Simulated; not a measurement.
# LiBe: one candidate structure, part 3 of 4

Aim: relax LiBe from this start, structure listed in a database for this formula (P2_1/m, No. 11), and see where it ends.

DFT PBE, scalar-relativistic, plane waves, PAW. Earlier steps stand in the parts before.

## Step 4: Second relaxation, mesh chosen anew

Contents of input.yaml:

```yaml
crystal:
  lattice:
    - [2.4783920408, 0.0, 0.0822470625]
    - [0.0, 2.9820163254, 0.0]
    - [-0.2361530582, 0.0, 6.6566727128]
  atoms:
    - { symbol: Li, position: [0.7484941193, 0.25, 0.1771606473] }
    - { symbol: Li, position: [0.2515058807, 0.75, 0.8228393527] }
    - { symbol: Be, position: [0.7503434149, 0.25, 0.5647442642] }
    - { symbol: Be, position: [0.2496565851, 0.75, 0.4352557358] }
basis:
  ecutwfc: 420
kpoints:
  mp_grid: { grid: [18, 16, 8] }
hamiltonian:
  xc: pbe
scf:
  occupations: { method: gaussian, width: 0.1 }
output:
  forces: true
  stress: true
  eigenvalues: true
relax:
  adjacent_minimum: "off"
  f_tol: 0.01
  max_steps: 80
  cell: { stress_tol: 0.05 }
```

Started as:

```sh
$ dft run input.yaml --threads 1 --pin off --max-ram 2560MiB --backend cpu --events-out ev --progress --plain --runs-dir out
```

Standard output:

```text
Warning: RAYON_NUM_THREADS=1 ignored (pool sized by the plan → 1); use --threads N
[... 9 set-up lines as earlier in the session ...]
Crystal: 4 atoms, lattice volume = 49.255 Å³
Basis set: ecut = 420 eV, 951 PW (Γ), exchange–correlation on 36×40×90 points (8 copies of the dense FFT grid, shifted against one another)
Bands: 9, of which v1, the nominal top of the filled ones, is band 5 counted from 1 (4 counted from 0)
[... 1 set-up line as earlier in the session ...]
Space group: P21/m (ITA 11), of the structure as read, at distance tolerance 3.7e-5 Å
k-points: 666 of 2304
[... 8 set-up lines as earlier in the session ...]
SCF iter   1: F=—  HF=-594.333433 eV  |F-HF|=—  |Δ(HF+E_count)|=         —  Δρ=2.43e-3  dr2=2.06e-2  ethr=1.77e-3  ⟨swp⟩=5.0  Hψ=41754  notcnv=0
preconditioner: auto → none  [metal: Δε(μ)=0.006 eV  Ē_g=6.885 eV  σ=0.100 eV  W_gap=0.03  n_scr=4 (ndim 8)  ℏωp=13.0 eV  f_vac=0.000  D(μ)=1.10/eV (n_scr^D=4)  sad-step TF]
SCF iter   2: F=—  HF=-594.331047 eV  |F-HF|=—  |Δ(HF+E_count)|=   2.39e-3  Δρ=1.32e-3  dr2=6.02e-3  ethr=2.06e-4  ⟨swp⟩=1.0  Hψ=11323  notcnv=0
SCF iter   3: F=—  HF=-594.329911 eV  |F-HF|=—  |Δ(HF+E_count)|=   1.14e-3  Δρ=1.53e-4  dr2=7.08e-5  ethr=6.02e-5  ⟨swp⟩=1.1  Hψ=6096  notcnv=0
SCF iter   4: F=—  HF=-594.329999 eV  |F-HF|=—  |Δ(HF+E_count)|=   8.83e-5  Δρ=1.97e-5  dr2=3.54e-7  ethr=7.08e-7  ⟨swp⟩=2.0  Hψ=7152  notcnv=0
SCF iter   5: F=—  HF=-594.329999 eV  |F-HF|=—  |Δ(HF+E_count)|=   6.42e-8  Δρ=1.05e-5  dr2=3.71e-7  ethr=3.54e-9  ⟨swp⟩=2.1  Hψ=7401  notcnv=0
SCF iter   6: F=-594.329999 eV  HF=-594.329999 eV  |F-HF|=1.42e-9  |Δ(HF+E_count)|=   6.63e-8  Δρ=8.18e-7  dr2=1.64e-9  ethr=1.00e-9  ⟨swp⟩=3.2  Hψ=20536  notcnv=0
SCF 1 converged in 6 iterations: F = -594.329999 eV  dr2 = 1.64e-9
relax step   1: F+E_penalty+E_count = -594.32999912 eV  Δ(F+E_penalty+E_count) = +0.000e0 eV  max|allowed force component| = 4.449e-2 eV/Å  Δτ_max = 0.0000 Å  P = -0.051 GPa  Ω = 49.255 Å³  (6 SCF iters, dr2 threshold 1.00e-7 eV, accepted)
Crystal: 4 atoms, lattice volume = 48.912 Å³
Basis set: ecut = 420 eV, 943 PW (Γ), exchange–correlation on 36×40×90 points (8 copies of the dense FFT grid, shifted against one another)
[... 2 set-up lines as earlier in the session ...]
iter 1 solved again at ethr=7.08e-5 eV; its pass at ethr=3.10e-3 eV (dr2=7.08e-3 eV) is discarded
SCF iter   1: F=—  HF=-594.332835 eV  |F-HF|=—  |Δ(HF+E_count)|=         —  Δρ=1.23e-3  dr2=7.12e-3  ethr=7.08e-5  ⟨swp⟩=1.0  Hψ=45472  notcnv=0
preconditioner: auto → none  [metal: Δε(μ)=0.003 eV  Ē_g=6.917 eV  σ=0.100 eV  W_gap=0.02  n_scr=4 (ndim 8)  ℏωp=13.0 eV  f_vac=0.000  D(μ)=1.16/eV (n_scr^D=4)]
SCF iter   2: F=—  HF=-594.334328 eV  |F-HF|=—  |Δ(HF+E_count)|=   1.49e-3  Δρ=1.75e-3  dr2=1.42e-2  ethr=7.08e-5  ⟨swp⟩=2.0  Hψ=7472  notcnv=0
SCF iter   3: F=—  HF=-594.331851 eV  |F-HF|=—  |Δ(HF+E_count)|=   2.48e-3  Δρ=5.89e-4  dr2=1.45e-3  ethr=7.08e-5  ⟨swp⟩=1.1  Hψ=6181  notcnv=0
SCF iter   4: F=—  HF=-594.331622 eV  |F-HF|=—  |Δ(HF+E_count)|=   2.29e-4  Δρ=2.20e-4  dr2=1.61e-4  ethr=1.45e-5  ⟨swp⟩=1.8  Hψ=7331  notcnv=0
SCF iter   5: F=—  HF=-594.331642 eV  |F-HF|=—  |Δ(HF+E_count)|=   1.96e-5  Δρ=4.44e-5  dr2=3.34e-6  ethr=1.61e-6  ⟨swp⟩=1.1  Hψ=7244  notcnv=0
SCF iter   6: F=-594.331641 eV  HF=-594.331641 eV  |F-HF|=1.21e-7  |Δ(HF+E_count)|=   3.63e-7  Δρ=7.98e-6  dr2=1.52e-7  ethr=4.00e-9  ⟨swp⟩=2.9  Hψ=19898  notcnv=0
the search or the solves at the SCF's close seem to have found levels that the self-consistency loop had missed (the run counts 1). By its estimate they hold under 1e-12 electrons; where the run keeps them, the occupations were computed again with them
SCF 2 converged in 6 iterations: F = -594.331641 eV  dr2 = 1.52e-7
relax step   2: F+E_penalty+E_count = -594.33164111 eV  Δ(F+E_penalty+E_count) = -1.642e-3 eV  max|allowed force component| = 3.296e-2 eV/Å  Δτ_max = 0.0162 Å  P = +0.032 GPa  Ω = 48.912 Å³  energy of the carried Pulay correction = +2.952e-5 eV  (6 SCF iters, dr2 threshold 4.00e-7 eV, accepted)
Crystal: 4 atoms, lattice volume = 48.867 Å³
Basis set: ecut = 420 eV, 955 PW (Γ), exchange–correlation on 36×40×90 points (8 copies of the dense FFT grid, shifted against one another)
iter 1 solved again at ethr=1.67e-5 eV; its pass at ethr=3.10e-3 eV (dr2=1.67e-3 eV) is discarded
SCF iter   1: F=—  HF=-594.333721 eV  |F-HF|=—  |Δ(HF+E_count)|=         —  Δρ=8.50e-4  dr2=1.65e-3  ethr=1.67e-5  ⟨swp⟩=2.0  Hψ=48365  notcnv=0
preconditioner: auto → none  [metal: Δε(μ)=0.006 eV  Ē_g=6.938 eV  σ=0.100 eV  W_gap=0.03  n_scr=4 (ndim 8)  ℏωp=13.0 eV  f_vac=0.000  D(μ)=1.17/eV (n_scr^D=4)]
SCF iter   2: F=—  HF=-594.333985 eV  |F-HF|=—  |Δ(HF+E_count)|=   2.64e-4  Δρ=8.58e-4  dr2=3.49e-3  ethr=1.65e-5  ⟨swp⟩=2.0  Hψ=7584  notcnv=0
SCF iter   3: F=—  HF=-594.333418 eV  |F-HF|=—  |Δ(HF+E_count)|=   5.67e-4  Δρ=2.46e-4  dr2=1.64e-4  ethr=1.65e-5  ⟨swp⟩=1.2  Hψ=6290  notcnv=0
SCF iter   4: F=—  HF=-594.333399 eV  |F-HF|=—  |Δ(HF+E_count)|=   1.92e-5  Δρ=4.14e-5  dr2=5.81e-7  ethr=1.64e-6  ⟨swp⟩=1.0  Hψ=6004  notcnv=0
SCF iter   5: F=-594.333399 eV  HF=-594.333399 eV  |F-HF|=1.64e-8  |Δ(HF+E_count)|=   3.83e-7  Δρ=6.36e-6  dr2=3.60e-8  ethr=2.65e-9  ⟨swp⟩=5.0  Hψ=28841  notcnv=0
SCF 3 converged in 5 iterations: F = -594.333399 eV  dr2 = 3.60e-8
relax step   3: F+E_penalty+E_count = -594.33339915 eV  Δ(F+E_penalty+E_count) = -1.758e-3 eV  max|allowed force component| = 1.058e-2 eV/Å  Δτ_max = 0.0077 Å  P = +0.020 GPa  Ω = 48.867 Å³  energy of the carried Pulay correction = +3.335e-5 eV  (5 SCF iters, dr2 threshold 2.65e-7 eV, accepted)
Crystal: 4 atoms, lattice volume = 48.388 Å³
iter 1 solved again at ethr=2.61e-4 eV; its pass at ethr=3.10e-3 eV (dr2=2.61e-2 eV) is discarded
SCF iter   1: F=—  HF=-594.345901 eV  |F-HF|=—  |Δ(HF+E_count)|=         —  Δρ=2.78e-3  dr2=2.55e-2  ethr=2.61e-4  ⟨swp⟩=1.0  Hψ=51191  notcnv=0
preconditioner: auto → none  [metal: Δε(μ)=0.010 eV  Ē_g=6.973 eV  σ=0.100 eV  W_gap=0.06  n_scr=4 (ndim 8)  ℏωp=13.1 eV  f_vac=0.000  D(μ)=1.08/eV (n_scr^D=4)]
SCF iter   2: F=—  HF=-594.350504 eV  |F-HF|=—  |Δ(HF+E_count)|=   4.60e-3  Δρ=3.24e-3  dr2=5.02e-2  ethr=2.55e-4  ⟨swp⟩=2.0  Hψ=10394  notcnv=0  defer=2
SCF iter   3: F=—  HF=-594.341798 eV  |F-HF|=—  |Δ(HF+E_count)|=   8.71e-3  Δρ=1.01e-3  dr2=3.68e-3  ethr=2.55e-4  ⟨swp⟩=1.1  Hψ=9870  notcnv=0  defer=2
SCF iter   4: F=—  HF=-594.341172 eV  |F-HF|=—  |Δ(HF+E_count)|=   6.26e-4  Δρ=1.30e-4  dr2=2.83e-5  ethr=3.68e-5  ⟨swp⟩=1.1  Hψ=6524  notcnv=0  defer=2
SCF iter   5: F=—  HF=-594.341105 eV  |F-HF|=—  |Δ(HF+E_count)|=   6.72e-5  Δρ=2.43e-5  dr2=4.94e-7  ethr=2.83e-7  ⟨swp⟩=1.7  Hψ=6724  notcnv=0  defer=2
SCF iter   6: F=-594.341105 eV  HF=-594.341105 eV  |F-HF|=1.28e-9  |Δ(HF+E_count)|=   5.01e-8  Δρ=2.54e-6  dr2=2.61e-9  ethr=2.67e-9  ⟨swp⟩=5.1  Hψ=29748  notcnv=0
SCF 4 converged in 6 iterations: F = -594.341105 eV  dr2 = 2.61e-9
relax step   4: F+E_penalty+E_count = -594.34110499 eV  Δ(F+E_penalty+E_count) = -7.706e-3 eV  max|allowed force component| = 3.786e-2 eV/Å  Δτ_max = 0.0238 Å  P = +0.168 GPa  Ω = 48.388 Å³  energy of the carried Pulay correction = +7.500e-5 eV  (6 SCF iters, dr2 threshold 2.67e-7 eV, accepted)
Crystal: 4 atoms, lattice volume = 47.521 Å³
Basis set: ecut = 420 eV, 935 PW (Γ), exchange–correlation on 36×40×90 points (8 copies of the dense FFT grid, shifted against one another)
iter 1 solved again at ethr=1.44e-4 eV; its pass at ethr=3.10e-3 eV (dr2=1.44e-2 eV) is discarded
SCF iter   1: F=—  HF=-594.349408 eV  |F-HF|=—  |Δ(HF+E_count)|=         —  Δρ=2.28e-3  dr2=1.43e-2  ethr=1.44e-4  ⟨swp⟩=1.1  Hψ=52705  notcnv=0
preconditioner: auto → none  [metal: Δε(μ)=0.002 eV  Ē_g=7.046 eV  σ=0.100 eV  W_gap=0.01  n_scr=4 (ndim 8)  ℏωp=13.2 eV  f_vac=0.000  D(μ)=1.20/eV (n_scr^D=4)]
SCF iter   2: F=—  HF=-594.351672 eV  |F-HF|=—  |Δ(HF+E_count)|=   2.26e-3  Δρ=2.31e-3  dr2=2.35e-2  ethr=1.43e-4  ⟨swp⟩=2.1  Hψ=10121  notcnv=0
SCF iter   3: F=—  HF=-594.347078 eV  |F-HF|=—  |Δ(HF+E_count)|=   4.59e-3  Δρ=8.58e-4  dr2=1.20e-3  ethr=1.43e-4  ⟨swp⟩=1.3  Hψ=8526  notcnv=0
SCF iter   4: F=—  HF=-594.346946 eV  |F-HF|=—  |Δ(HF+E_count)|=   1.32e-4  Δρ=2.31e-4  dr2=1.74e-4  ethr=1.20e-5  ⟨swp⟩=1.7  Hψ=7859  notcnv=0
SCF iter   5: F=—  HF=-594.346919 eV  |F-HF|=—  |Δ(HF+E_count)|=   2.64e-5  Δρ=8.55e-5  dr2=2.33e-5  ethr=1.74e-6  ⟨swp⟩=1.1  Hψ=6479  notcnv=0
SCF iter   6: F=—  HF=-594.346915 eV  |F-HF|=—  |Δ(HF+E_count)|=   4.53e-6  Δρ=1.82e-5  dr2=7.91e-7  ethr=2.33e-7  ⟨swp⟩=1.5  Hψ=6927  notcnv=0
SCF iter   7: F=-594.346915 eV  HF=-594.346915 eV  |F-HF|=4.39e-8  |Δ(HF+E_count)|=   1.82e-7  Δρ=3.91e-6  dr2=4.87e-8  ethr=4.00e-9  ⟨swp⟩=5.2  Hψ=29142  notcnv=0
SCF 5 converged in 7 iterations: F = -594.346915 eV  dr2 = 4.87e-8
relax step   5: F+E_penalty+E_count = -594.34691462 eV  Δ(F+E_penalty+E_count) = -5.810e-3 eV  max|allowed force component| = 1.924e-1 eV/Å  Δτ_max = 0.0272 Å  P = +0.655 GPa  Ω = 47.521 Å³  energy of the carried Pulay correction = +1.514e-4 eV  (7 SCF iters, dr2 threshold 4.00e-7 eV, accepted)
Crystal: 4 atoms, lattice volume = 48.305 Å³
Basis set: ecut = 420 eV, 947 PW (Γ), exchange–correlation on 36×40×90 points (8 copies of the dense FFT grid, shifted against one another)
iter 1 solved again at ethr=2.15e-5 eV; its pass at ethr=3.10e-3 eV (dr2=2.15e-3 eV) is discarded
SCF iter   1: F=—  HF=-594.358365 eV  |F-HF|=—  |Δ(HF+E_count)|=         —  Δρ=1.26e-3  dr2=2.41e-3  ethr=2.15e-5  ⟨swp⟩=1.7  Hψ=52734  notcnv=0
preconditioner: auto → none  [metal: Δε(μ)=0.004 eV  Ē_g=7.035 eV  σ=0.100 eV  W_gap=0.02  n_scr=4 (ndim 8)  ℏωp=13.1 eV  f_vac=0.000  D(μ)=0.98/eV (n_scr^D=4)]
SCF iter   2: F=—  HF=-594.358132 eV  |F-HF|=—  |Δ(HF+E_count)|=   2.33e-4  Δρ=7.33e-4  dr2=1.80e-3  ethr=2.15e-5  ⟨swp⟩=2.0  Hψ=7530  notcnv=0
SCF iter   3: F=—  HF=-594.357781 eV  |F-HF|=—  |Δ(HF+E_count)|=   3.50e-4  Δρ=3.49e-4  dr2=9.66e-5  ethr=1.80e-5  ⟨swp⟩=1.5  Hψ=6602  notcnv=0
SCF iter   4: F=—  HF=-594.357591 eV  |F-HF|=—  |Δ(HF+E_count)|=   1.90e-4  Δρ=1.15e-4  dr2=4.41e-6  ethr=9.66e-7  ⟨swp⟩=1.7  Hψ=6943  notcnv=0
SCF iter   5: F=-594.357594 eV  HF=-594.357594 eV  |F-HF|=3.03e-8  |Δ(HF+E_count)|=   2.16e-6  Δρ=1.27e-5  dr2=4.49e-8  ethr=4.00e-9  ⟨swp⟩=3.6  Hψ=29000  notcnv=0
SCF 6 converged in 5 iterations: F = -594.357594 eV  dr2 = 4.49e-8
relax step   6: F+E_penalty+E_count = -594.35759366 eV  Δ(F+E_penalty+E_count) = -1.068e-2 eV  max|allowed force component| = 3.092e-2 eV/Å  Δτ_max = 0.0310 Å  P = +0.186 GPa  Ω = 48.305 Å³  energy of the carried Pulay correction = +8.225e-5 eV  (5 SCF iters, dr2 threshold 4.00e-7 eV, accepted)
Crystal: 4 atoms, lattice volume = 48.360 Å³
iter 1 solved again at ethr=3.93e-6 eV; its pass at ethr=3.10e-3 eV (dr2=3.93e-4 eV) is discarded
SCF iter   1: F=—  HF=-594.358203 eV  |F-HF|=—  |Δ(HF+E_count)|=         —  Δρ=4.00e-4  dr2=3.94e-4  ethr=3.93e-6  ⟨swp⟩=2.8  Hψ=50036  notcnv=0
preconditioner: auto → none  [metal: Δε(μ)=0.005 eV  Ē_g=7.008 eV  σ=0.100 eV  W_gap=0.03  n_scr=4 (ndim 8)  ℏωp=13.1 eV  f_vac=0.000  D(μ)=1.01/eV (n_scr^D=4)]
SCF iter   2: F=—  HF=-594.358201 eV  |F-HF|=—  |Δ(HF+E_count)|=   2.33e-6  Δρ=3.07e-4  dr2=4.08e-4  ethr=3.93e-6  ⟨swp⟩=1.9  Hψ=7442  notcnv=0
SCF iter   3: F=—  HF=-594.358115 eV  |F-HF|=—  |Δ(HF+E_count)|=   8.60e-5  Δρ=1.08e-4  dr2=6.65e-6  ethr=3.93e-6  ⟨swp⟩=1.4  Hψ=6495  notcnv=0
SCF iter   4: F=—  HF=-594.357943 eV  |F-HF|=—  |Δ(HF+E_count)|=   1.72e-4  Δρ=1.68e-5  dr2=1.08e-7  ethr=3.61e-9  ⟨swp⟩=3.9  Hψ=30361  notcnv=0
SCF iter   5: F=-594.357943 eV  HF=-594.357943 eV  |F-HF|=1.13e-9  |Δ(HF+E_count)|=   4.07e-8  Δρ=3.42e-6  dr2=4.73e-9  ethr=1.08e-9  ⟨swp⟩=2.1  Hψ=18816  notcnv=0
SCF 7 converged in 5 iterations: F = -594.357943 eV  dr2 = 4.73e-9
relax step   7: F+E_penalty+E_count = -594.35794294 eV  Δ(F+E_penalty+E_count) = -3.493e-4 eV  max|allowed force component| = 2.878e-2 eV/Å  Δτ_max = 0.0057 Å  P = +0.042 GPa  Ω = 48.360 Å³  energy of the carried Pulay correction = +7.745e-5 eV  (5 SCF iters, dr2 threshold 3.61e-7 eV, accepted)
Crystal: 4 atoms, lattice volume = 48.478 Å³
iter 1 solved again at ethr=2.20e-7 eV; its pass at ethr=3.10e-3 eV (dr2=2.20e-5 eV) is discarded
SCF iter   1: F=—  HF=-594.358231 eV  |F-HF|=—  |Δ(HF+E_count)|=         —  Δρ=1.95e-4  dr2=2.51e-5  ethr=2.20e-7  ⟨swp⟩=2.0  Hψ=48610  notcnv=0
preconditioner: auto → none  [metal: Δε(μ)=0.017 eV  Ē_g=7.006 eV  σ=0.100 eV  W_gap=0.10  n_scr=4 (ndim 8)  ℏωp=13.1 eV  f_vac=0.000  D(μ)=1.01/eV (n_scr^D=4)]
SCF iter   2: F=—  HF=-594.358040 eV  |F-HF|=—  |Δ(HF+E_count)|=   1.91e-4  Δρ=7.14e-5  dr2=3.99e-6  ethr=2.20e-7  ⟨swp⟩=2.0  Hψ=7363  notcnv=0
SCF iter   3: F=—  HF=-594.358040 eV  |F-HF|=—  |Δ(HF+E_count)|=   5.67e-7  Δρ=3.92e-5  dr2=6.33e-6  ethr=3.99e-8  ⟨swp⟩=2.2  Hψ=7590  notcnv=0
SCF iter   4: F=-594.358039 eV  HF=-594.358039 eV  |F-HF|=1.53e-8  |Δ(HF+E_count)|=   1.33e-6  Δρ=1.15e-5  dr2=3.57e-8  ethr=6.77e-10  ⟨swp⟩=4.2  Hψ=26664  notcnv=0
SCF 8 converged in 4 iterations: F = -594.358039 eV  dr2 = 3.57e-8
relax step   8: F+E_penalty+E_count = -594.35803888 eV  Δ(F+E_penalty+E_count) = -9.593e-5 eV  max|allowed force component| = 2.672e-3 eV/Å  Δτ_max = 0.0031 Å  P = -0.014 GPa  Ω = 48.478 Å³  energy of the carried Pulay correction = +6.717e-5 eV  (4 SCF iters, dr2 threshold 6.77e-8 eV, accepted)
Crystal: 4 atoms, lattice volume = 48.445 Å³
iter 1 solved again at ethr=4.26e-8 eV; its pass at ethr=3.10e-3 eV (dr2=4.26e-6 eV) is discarded
SCF iter   1: F=—  HF=-594.358230 eV  |F-HF|=—  |Δ(HF+E_count)|=         —  Δρ=4.72e-5  dr2=4.27e-6  ethr=4.26e-8  ⟨swp⟩=2.2  Hψ=48324  notcnv=0
preconditioner: auto → none  [metal: Δε(μ)=0.016 eV  Ē_g=7.009 eV  σ=0.100 eV  W_gap=0.09  n_scr=4 (ndim 8)  ℏωp=13.1 eV  f_vac=0.000  D(μ)=1.01/eV (n_scr^D=4)]
SCF iter   2: F=—  HF=-594.358048 eV  |F-HF|=—  |Δ(HF+E_count)|=   1.82e-4  Δρ=2.65e-5  dr2=2.82e-6  ethr=4.26e-8  ⟨swp⟩=2.2  Hψ=7307  notcnv=0
SCF iter   3: F=—  HF=-594.358048 eV  |F-HF|=—  |Δ(HF+E_count)|=   5.90e-7  Δρ=1.07e-5  dr2=1.47e-7  ethr=2.82e-8  ⟨swp⟩=1.6  Hψ=6688  notcnv=0
SCF iter   4: F=-594.358048 eV  HF=-594.358048 eV  |F-HF|=2.62e-9  |Δ(HF+E_count)|=   3.33e-8  Δρ=3.00e-6  dr2=5.03e-9  ethr=6.52e-11  ⟨swp⟩=3.7  Hψ=22667  notcnv=0
SCF 9 converged in 4 iterations: F = -594.358048 eV  dr2 = 5.03e-9
relax step   9: F+E_penalty+E_count = -594.35804765 eV  Δ(F+E_penalty+E_count) = -8.778e-6 eV  max|allowed force component| = 1.286e-3 eV/Å  Δτ_max = 0.0005 Å  P = +0.005 GPa  Ω = 48.445 Å³  energy of the carried Pulay correction = +7.004e-5 eV  (4 SCF iters, dr2 threshold 6.52e-9 eV, accepted)
Basis set: ecut = 420 eV, 947 PW (Γ), exchange–correlation on 36×40×96 points (8 copies of the dense FFT grid, shifted against one another)
Initial wavefunctions: pseudopotential atomic-orbital guess (no wavefunctions were taken with the density)
iter 1 solved again at ethr=1.68e-7 eV; its pass at ethr=3.10e-3 eV (dr2=1.68e-5 eV) is discarded
SCF iter   1: F=—  HF=-594.358179 eV  |F-HF|=—  |Δ(HF+E_count)|=         —  Δρ=1.56e-4  dr2=3.24e-7  ethr=1.68e-7  ⟨swp⟩=2.2  Hψ=56171  notcnv=0
preconditioner: auto → none  [metal: Δε(μ)=0.016 eV  Ē_g=7.008 eV  σ=0.100 eV  W_gap=0.09  n_scr=4 (ndim 8)  ℏωp=13.1 eV  f_vac=0.000  D(μ)=1.01/eV (n_scr^D=4)]
SCF iter   2: F=—  HF=-594.358127 eV  |F-HF|=—  |Δ(HF+E_count)|=   5.19e-5  Δρ=7.81e-5  dr2=8.12e-8  ethr=3.24e-9  ⟨swp⟩=2.0  Hψ=9367  notcnv=0
SCF iter   3: F=—  HF=-594.358142 eV  |F-HF|=—  |Δ(HF+E_count)|=   1.41e-5  Δρ=3.82e-6  dr2=2.49e-8  ethr=8.12e-10  ⟨swp⟩=2.0  Hψ=9370  notcnv=0
SCF iter   4: F=—  HF=-594.358142 eV  |F-HF|=—  |Δ(HF+E_count)|=   1.16e-8  Δρ=1.73e-6  dr2=4.09e-9  ethr=2.49e-10  ⟨swp⟩=1.8  Hψ=6789  notcnv=0
SCF iter   5: F=—  HF=-594.358142 eV  |F-HF|=—  |Δ(HF+E_count)|=   2.67e-9  Δρ=5.95e-7  dr2=2.56e-10  ethr=4.09e-11  ⟨swp⟩=1.0  Hψ=6011  notcnv=0
SCF iter   6: F=-594.358142 eV  HF=-594.358142 eV  |F-HF|=2.96e-12  |Δ(HF+E_count)|=  3.95e-10  Δρ=7.53e-8  dr2=4.16e-12  ethr=1.00e-12  ⟨swp⟩=2.6  Hψ=19432  notcnv=0
SCF 10 converged in 6 iterations: F = -594.358142 eV  dr2 = 4.16e-12
relax step  10: F+E_penalty+E_count = -594.35814158 eV  Δ(F+E_penalty+E_count) = -9.393e-5 eV  max|allowed force component| = 1.332e-3 eV/Å  Δτ_max = 0.0000 Å  P = +0.007 GPa  Ω = 48.445 Å³  stress off target by 2.64e-2 GPa  SCF on the basis re-selected at this cell (its energy is not comparable with the rows above)  (6 SCF iters)
basis re-selected at this cell: Δ(F+E_penalty+E_count) = -9.393e-5 eV, ΔP = +0.003 GPa vs the last step (what re-selecting the basis moved, of the pressure what is left beyond the Pulay correction that the steps carried, after the strain that the cell walked since its last selection, with what the two solves' SCF thresholds leave and, on support functions, any second-order correction that the steps lacked; it is no measure of the basis error at this ecutwfc). The dense FFT grid was sized anew with the basis: this SCF ran on 18×20×48 points, the steps before it on 18×20×45, so part of this shift can come from that change (see relax.cell in the input reference). This SCF's stress stands 2.64e-2 GPa from its target on what of the cell is left free (relax.cell.stress_tol is 5.00e-2 GPa) and its largest allowed force component is 1.33e-3 eV/Å (relax.f_tol is 1.00e-2 eV/Å): within both
SCF converged after 6 iterations
Free energy (F): -594.358142 eV
Harris-Foulkes:  -594.358142 eV  (|F-HF|=2.96e-12)
Internal energy: -594.353086 eV  (E = F + TS)
E sigma→0 (E₀):  -594.355614 eV
Entropy (-TS):   -0.005055 eV (-1.264 meV/atom)
Fermi energy:    3.344263 eV
--- Per-component energies (eV) ---
  E_band       = -166.647634
  E_kinetic    = 82.489406
  E_local      = -246.569369  (includes V_loc(G=0)·N_el)
  E_nonlocal   = -56.877992
  E_hartree    = 74.741184
  E_xc         = -59.207699
  E_vxc        = -66.923513  (∫ρ·V_xc dr)
  E_paw        = -161.233457  (= ΣΔE_a)
  E_vpaw       = -28.248565  (= ΣTr[D̂ρ^β])
  E_aug_tail   = 0.000025  (compensation charges beyond the density's cutoff)
  E_ewald      = -227.695185
  E_smearing   = -0.005055  (= −TS)
  E_closure    = -0.000000  (closes the sum)
  Σ components = -594.358142   (vs F -594.358142, Δ=0.00e0)
--- Forces (eV/Å), atoms counted from 1 ---
  atom   1  Li    -0.00034361    -0.00000000    -0.00133246
  atom   2  Li     0.00034361     0.00000000     0.00133246
  atom   3  Be     0.00003097    -0.00000000     0.00028020
  atom   4  Be    -0.00003097     0.00000000    -0.00028020
  max |Σ_I F_I| component: 0.00e0 eV/Å
--- Stress (GPa, compression-positive) ---
        0.004782      -0.000000       0.005304
       -0.000000      -0.007417       0.000000
        0.005304       0.000000       0.025055
  P = ⅓ Tr σ = 0.0075 GPa (0.075 kbar)
--- Band table (eV; the first three rows and the last of 666) ---
  k-point 0: bands = ["-42.2547", "-42.2402", "-4.6344", "-0.4772", "0.9157", "6.3985", "8.7009", "9.6570", "9.7721"]
  k-point 1: bands = ["-42.2547", "-42.2402", "-4.6323", "-0.5713", "1.1022", "6.0154", "8.7031", "9.7741", "10.1406"]
  k-point 2: bands = ["-42.2547", "-42.2402", "-4.6271", "-0.7465", "1.5432", "5.2425", "8.7083", "9.7789", "11.2162"]
  k-point 665: bands = ["-42.1930", "-42.1930", "1.4916", "1.4916", "6.2173", "6.2173", "6.3426", "6.3426", "7.8131"]
--- Relaxed structure (9 steps of the walk, 9 accepted, 1 SCFs on fresh bases) ---
  F+E_penalty+E_count = -594.35814158 eV   max|allowed force component| = 1.332e-3 eV/Å   (the final SCF, on the basis selected at the relaxed cell)
  cell:  # Å, volume = 48.4450 Å³
    - [2.6268029895306393, 0.0, 0.09010085126384129]
    - [0.0, 2.713918651058122, 0.0]
    - [-0.23354303522502595, 0.0, 6.787543548165981]
  atoms:
    - { symbol: Li, position: [0.7500384045953963, 0.25000000000000006, 0.17375192566177047] }
    - { symbol: Li, position: [0.24996159540460372, 0.75, 0.8262480743382297] }
    - { symbol: Be, position: [0.7500070483684008, 0.25000000000000006, 0.5706547192370542] }
    - { symbol: Be, position: [0.2499929516315992, 0.75, 0.4293452807629461] }
```

Wall time 3.5 min (1 thread of Arm Neoverse V1, shared host); peak memory 0.61 GiB.

Relaxation path:

| step | energy from step 1 (eV/cell) | largest force component (eV/Å) | pressure (GPa) | volume (Å³) |
| --- | --- | --- | --- | --- |
| 1 | 0.0000 | 0.0445 | -0.05 | 49.25 |
| 2 | -0.0016 | 0.0330 | 0.03 | 48.91 |
| 3 | -0.0034 | 0.0106 | 0.02 | 48.87 |
| 4 | -0.0111 | 0.0379 | 0.17 | 48.39 |
| 5 | -0.0169 | 0.1924 | 0.66 | 47.52 |
| 6 | -0.0276 | 0.0309 | 0.19 | 48.31 |
| 7 | -0.0279 | 0.0288 | 0.04 | 48.36 |
| 8 | -0.0280 | 0.0027 | -0.01 | 48.48 |
| 9 | -0.0280 | 0.0013 | 0.00 | 48.45 |
| 10 | -0.0281 | 0.0013 | 0.01 | 48.45 |

Step 1 is the start. Step 10 repeats the geometry before it on a plane-wave basis chosen anew for that cell, so its energy need not be comparable with the rows above.

|  | before | after | change |
| --- | --- | --- | --- |
| a (Å) | 2.480 | 2.628 | +6.0 % |
| b (Å) | 2.982 | 2.714 | -9.0 % |
| c (Å) | 6.661 | 6.792 | +2.0 % |
| β (°) | 90.13 | 90.01 | -0.1 % |
| volume (Å³/atom) | 12.31 | 12.11 | -1.6 % |
| shortest distance (Å) | 2.122 | 2.119 | -0.2 % |
| space group (0.01 Å) | P2_1/m | Pmmn | changed |

(Continued in part 4 of 4.)
